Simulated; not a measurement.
# ScAg: response to strain

ScAg is deformed so: xy engineering shear strain of +3 %. What stress and forces result, by LAPW, PAW and all-electron datasets made for the crystal?

Program: an electronic-structure code. Level of theory: DFT PBE, scalar-relativistic. These are calculated values, not measurements.

## (1) The system as given

The structure is cubic, space group Pm-3m (No. 221). The conventional cell has a = 3.412 Å, b = 3.412 Å, c = 3.412 Å, α = 90.00°, β = 90.00°, γ = 90.00°. Around Sc (site symmetry m-3m) lie 8 Ag at 2.95 Å. Around Ag (site symmetry m-3m) lie 8 Sc at 2.95 Å.

As a file:

```
CELL_PARAMETERS angstrom
3.41200 0.00000 0.00000
0.00000 3.41200 0.00000
0.00000 0.00000 3.41200
ATOMIC_POSITIONS crystal
Sc 0.50000 0.50000 0.50000
Ag 0.00000 0.00000 0.00000
```

Atoms are numbered in the order of the input: Sc1, Ag2.

## (2) The deformed structure

Space group Pm-3m before, Cmmm after.

## (3) All-electron LAPW

Input file input.yaml:

```yaml
crystal:
  lattice:
    - [3.412, 0.05118, 0.0]
    - [0.05118, 3.412, 0.0]
    - [0.0, 0.0, 3.412]
  atoms:
    - { symbol: Sc, position: [0.5, 0.5, 0.5] }
    - { symbol: Ag, position: [0.0, 0.0, 0.0] }
kpoints:
  mp_grid: { grid: [12, 12, 12] }
scf:
  occupations: { method: fermi_dirac, width: 0.03 }
hamiltonian:
  xc: pbe
  pseudopotentials: { kind: all_electron, lapw: { basis_error: 0.001 } }
output:
  forces: true
  stress: true
  eigenvalues: true
```

Standard output (excerpt; [...] marks lines left out):

```text
LAPW: plane waves up to 7.590 Å⁻¹, error target 1.0e-3 eV per atom; small_component_spin mean_spin; Sc in spheres of 1.423 Å, 11 of its electrons in bands, Dirac shells []; Ag in spheres of 1.502 Å, 19 of its electrons in bands, Dirac shells []
[...]
Pseudopotentials: kind: all_electron
Pseudopotential: Sc, LAPW, valence charge 11, Koelling and Harmon's equation, gaussian nucleus
Pseudopotential: Ag, LAPW, valence charge 19, Koelling and Harmon's equation, gaussian nucleus
Functional definition: PBE
[...]
Crystal: 2 atoms, lattice volume = 39.713 Å³
Basis set: ecut = 219.4956839357973 eV, 273 PW (Γ), exchange–correlation at level 2
Bands: 19, of which v1, the nominal top of the filled ones, is band 15 counted from 1 (14 counted from 0)
Symmetry: 8 space group operations
Space group: Cmmm (ITA 65), of the structure as read, at distance tolerance 3.4e-5 Å
k-points: 301 of 1728
[...]
SCF iter   1: F=—  HF=-165453.289448 eV  |F-HF|=—  |Δ(HF+E_count)|=         —  Δρ=2.64e-2  dr2=2.75e-1  ethr=9.16e-4  ⟨swp⟩=2.1  Hψ=41894  notcnv=0
[...]
the basis was enlarged: its passes take 58.7 KiB over the memory plan, 1 of 1 planned eigensolver slots
[...]
SCF iter   8: F=-165452.429449 eV  HF=-165452.429449 eV  |F-HF|=2.91e-11  |Δ(HF+E_count)|=   2.19e-7  Δρ=2.21e-6  dr2=1.51e-9  ethr=1.42e-9  ⟨swp⟩=2.7  Hψ=17302  notcnv=0
[...]
SCF converged after 8 iterations
Free energy (F): -165452.429449 eV
[...]
E sigma→0 (E₀):  -165452.428057 eV
Entropy (-TS):   -0.002786 eV (-1.393 meV/atom)
Fermi energy:    14.512520 eV
[...]
--- Forces (eV/Å), atoms counted from 1 ---
  atom   1  Sc    -0.00000000     0.00000000     0.00000000
  atom   2  Ag    -0.00000000     0.00000000     0.00000000
[...]
--- Stress (GPa, compression-positive) ---
        1.914803      -1.448820       0.000000
       -1.448820       1.914803      -0.000000
        0.000000      -0.000000       1.978408
  P = ⅓ Tr σ = 1.9360 GPa (19.360 kbar)
--- Band table (eV; the first three rows and the last of 301) ---
  k-point 0: bands = ["-78.1147", "-41.5649", "-41.5517", "-41.5384", "-35.5845", "-14.1286", "-14.1283", "-14.1272", "7.6685", "8.7916", "8.7956", "9.7573", "9.8057", "9.8557", "15.0474", "15.0488", "17.1345", "17.1544", "17.1870"]
[...]
```

Wall time 55 s (1 thread, shared host).

Read from it: pressure 1.94 GPa; no gap.

## (4) PAW on the default files

input.yaml: that of step 3 with these lines changed.

```diff
@@ -14,3 +14,3 @@
   xc: pbe
-  pseudopotentials: { kind: all_electron, lapw: { basis_error: 0.001 } }
+  pseudopotentials: { kind: paw }
 output:
@@ -19 +19,2 @@
   eigenvalues: true
+  efg: { contact_densities: true }
```

Standard output (excerpt; [...] marks lines left out):

```text
Ag: output.efg is read without spin–orbit coupling, which moves field gradients at and beside such atoms by some per cent and up to a factor of two; PAW files take it under magnetization.noncollinear and magnetization.spin_orbit
[...]
Pseudopotentials: kind: paw
Pseudopotential: Sc, paw, valence charge 11, recommended cutoff 420 eV (normal)
Pseudopotential: Ag, paw, valence charge 19, recommended cutoff 420 eV (normal)
[... 1 set-up line as earlier in the session ...]
[...]
Crystal: 2 atoms, lattice volume = 39.713 Å³
Basis set: ecut = 420 eV, 761 PW (Γ), exchange–correlation on 48×48×48 points (8 copies of the dense FFT grid, shifted against one another)
Bands: 19, of which v1, the nominal top of the filled ones, is band 15 counted from 1 (14 counted from 0)
[... 2 set-up lines as earlier in the session ...]
k-points: 301 of 1728
[...]
  atom   1  Sc     0.00000000    -0.00000000    -0.00000000
  atom   2  Ag     0.00000000     0.00000000     0.00000000
[...]
--- Stress (GPa, compression-positive) ---
        1.914366      -1.450195       0.000000
       -1.450195       1.914366      -0.000000
        0.000000      -0.000000       1.977948
  P = ⅓ Tr σ = 1.9356 GPa (19.356 kbar)
--- PAW observables at the nuclei: V_zz in 10²¹ V/m², potentials from the cell's mean, atoms counted from 1 ---
  atom   1  Sc V_zz =    -0.126875   η = 0.8663   by run symmetry: allowed
            electrostatic potential = -2372.621742 V   contact ρ = 48560.167230 e/Å³
  atom   2  Ag V_zz =    +1.159619   η = 0.9578   by run symmetry: allowed
            electrostatic potential = -7478.173868 V   contact ρ = 948463.770667 e/Å³
--- Band table (eV; the first three rows and the last of 301) ---
  k-point 0: bands = ["-78.9181", "-42.3730", "-42.3590", "-42.3448", "-36.3902", "-14.9353", "-14.9349", "-14.9339", "6.8609", "7.9845", "7.9885", "8.9494", "8.9982", "9.0487", "14.2396", "14.2410", "16.3267", "16.3465", "16.3791"]
[...]
```

Wall time 10 s (1 thread, shared host).

Result: pressure 1.94 GPa; no gap; Vzz Sc1 -0.13 (η = 0.87), Ag2 1.16 (η = 0.96) (10²¹ V/m²).

## (5) All-electron PAW on datasets made for the crystal

input.yaml: that of step 4 with these lines changed.

```diff
@@ -14,3 +14,3 @@
   xc: pbe
-  pseudopotentials: { kind: paw }
+  pseudopotentials: { kind: all_electron, datasets: crystal }
 output:
```

Standard output (excerpt; [...] marks lines left out):

```text
[...]
band count auto-derived: 21 (N_el = 30.0; filled up to band 15; 19 by the electrons, moments and atoms)
Ag: output.efg is read without spin–orbit coupling, which moves field gradients at and beside such atoms by some per cent and up to a factor of two; PAW files take it under magnetization.noncollinear and magnetization.spin_orbit
[...]
[... 1 set-up line as earlier in the session ...]
Pseudopotential: Sc, paw, valence charge 11, recommended cutoff 260 eV (normal), Koelling and Harmon's equation, gaussian nucleus
Pseudopotential: Ag, paw, valence charge 19, recommended cutoff 260 eV (normal), Koelling and Harmon's equation, gaussian nucleus
[... 1 set-up line as earlier in the session ...]
[...]
Crystal: 2 atoms, lattice volume = 39.713 Å³
Basis set: ecut = 260 eV, 385 PW (Γ), exchange–correlation on 36×36×36 points (8 copies of the dense FFT grid, shifted against one another)
[...]
  atom   1  Sc     0.00000000    -0.00000000    -0.00000000
  atom   2  Ag     0.00000000     0.00000000     0.00000000
[...]
--- Stress (GPa, compression-positive) ---
        1.916797      -1.449087       0.000000
       -1.449087       1.916797      -0.000000
        0.000000      -0.000000       1.980345
  P = ⅓ Tr σ = 1.9380 GPa (19.380 kbar)
--- PAW observables at the nuclei: V_zz in 10²¹ V/m², potentials from the cell's mean, atoms counted from 1 ---
  atom   1  Sc V_zz =    -0.132952   η = 0.8764   by run symmetry: allowed
            electrostatic potential = -2372.563704 V   contact ρ = 48605.969862 e/Å³
  atom   2  Ag V_zz =    +1.164822   η = 0.9581   by run symmetry: allowed
            electrostatic potential = -7478.208301 V   contact ρ = 948466.162293 e/Å³
--- Band table (eV; the first three rows and the last of 301) ---
  k-point 0: bands = ["-78.1148", "-41.5647", "-41.5517", "-41.5387", "-35.5845", "-14.1287", "-14.1283", "-14.1272", "7.6686", "8.7915", "8.7954", "9.7576", "9.8058", "9.8557", "15.0474", "15.0487", "17.1344", "17.1543", "17.1868"]
[...]
```

It took 35 s on 1 thread, shared host.

Result: pressure 1.94 GPa; no gap; Vzz Sc1 -0.13 (η = 0.88), Ag2 1.16 (η = 0.96) (10²¹ V/m²).

## (6) Side by side

Stress (GPa, compression positive):

```tsv
method	xx	yy	zz	yz	xz	xy
LAPW	1.91	1.91	1.98	0.00	0.00	-1.45
PAW	1.91	1.91	1.98	0.00	0.00	-1.45
crystal datasets	1.92	1.92	1.98	0.00	0.00	-1.45
```

| method | pressure (GPa) | Vzz Sc1 (10²¹ V/m²) | Vzz Ag2 (10²¹ V/m²) | SCF cycles, all passes | time |
| --- | --- | --- | --- | --- | --- |
| LAPW | 1.94 | – | – | 8 | 55 s |
| PAW | 1.94 | -0.13 | 1.16 | 6 | 10 s |
| crystal datasets | 1.94 | -0.13 | 1.16 | 8 | 35 s |

## (7) What came out

```
                                 quantity                                           value
                                 pressure  LAPW 1.94, PAW 1.94, crystal datasets 1.94 GPa
largest shear or deviatoric stress (LAPW)                                        1.45 GPa
```

What this shows: The largest part of the stress beyond the pressure is 1.45 GPa in size, in the xy component; the atoms are carried along and not relaxed. No run of the undeformed cell stands beside it, so the pressure holds what the given cell had before the change. PAW: stress within 0.01 GPa of LAPW. Crystal datasets: stress within 0.01 GPa of LAPW.
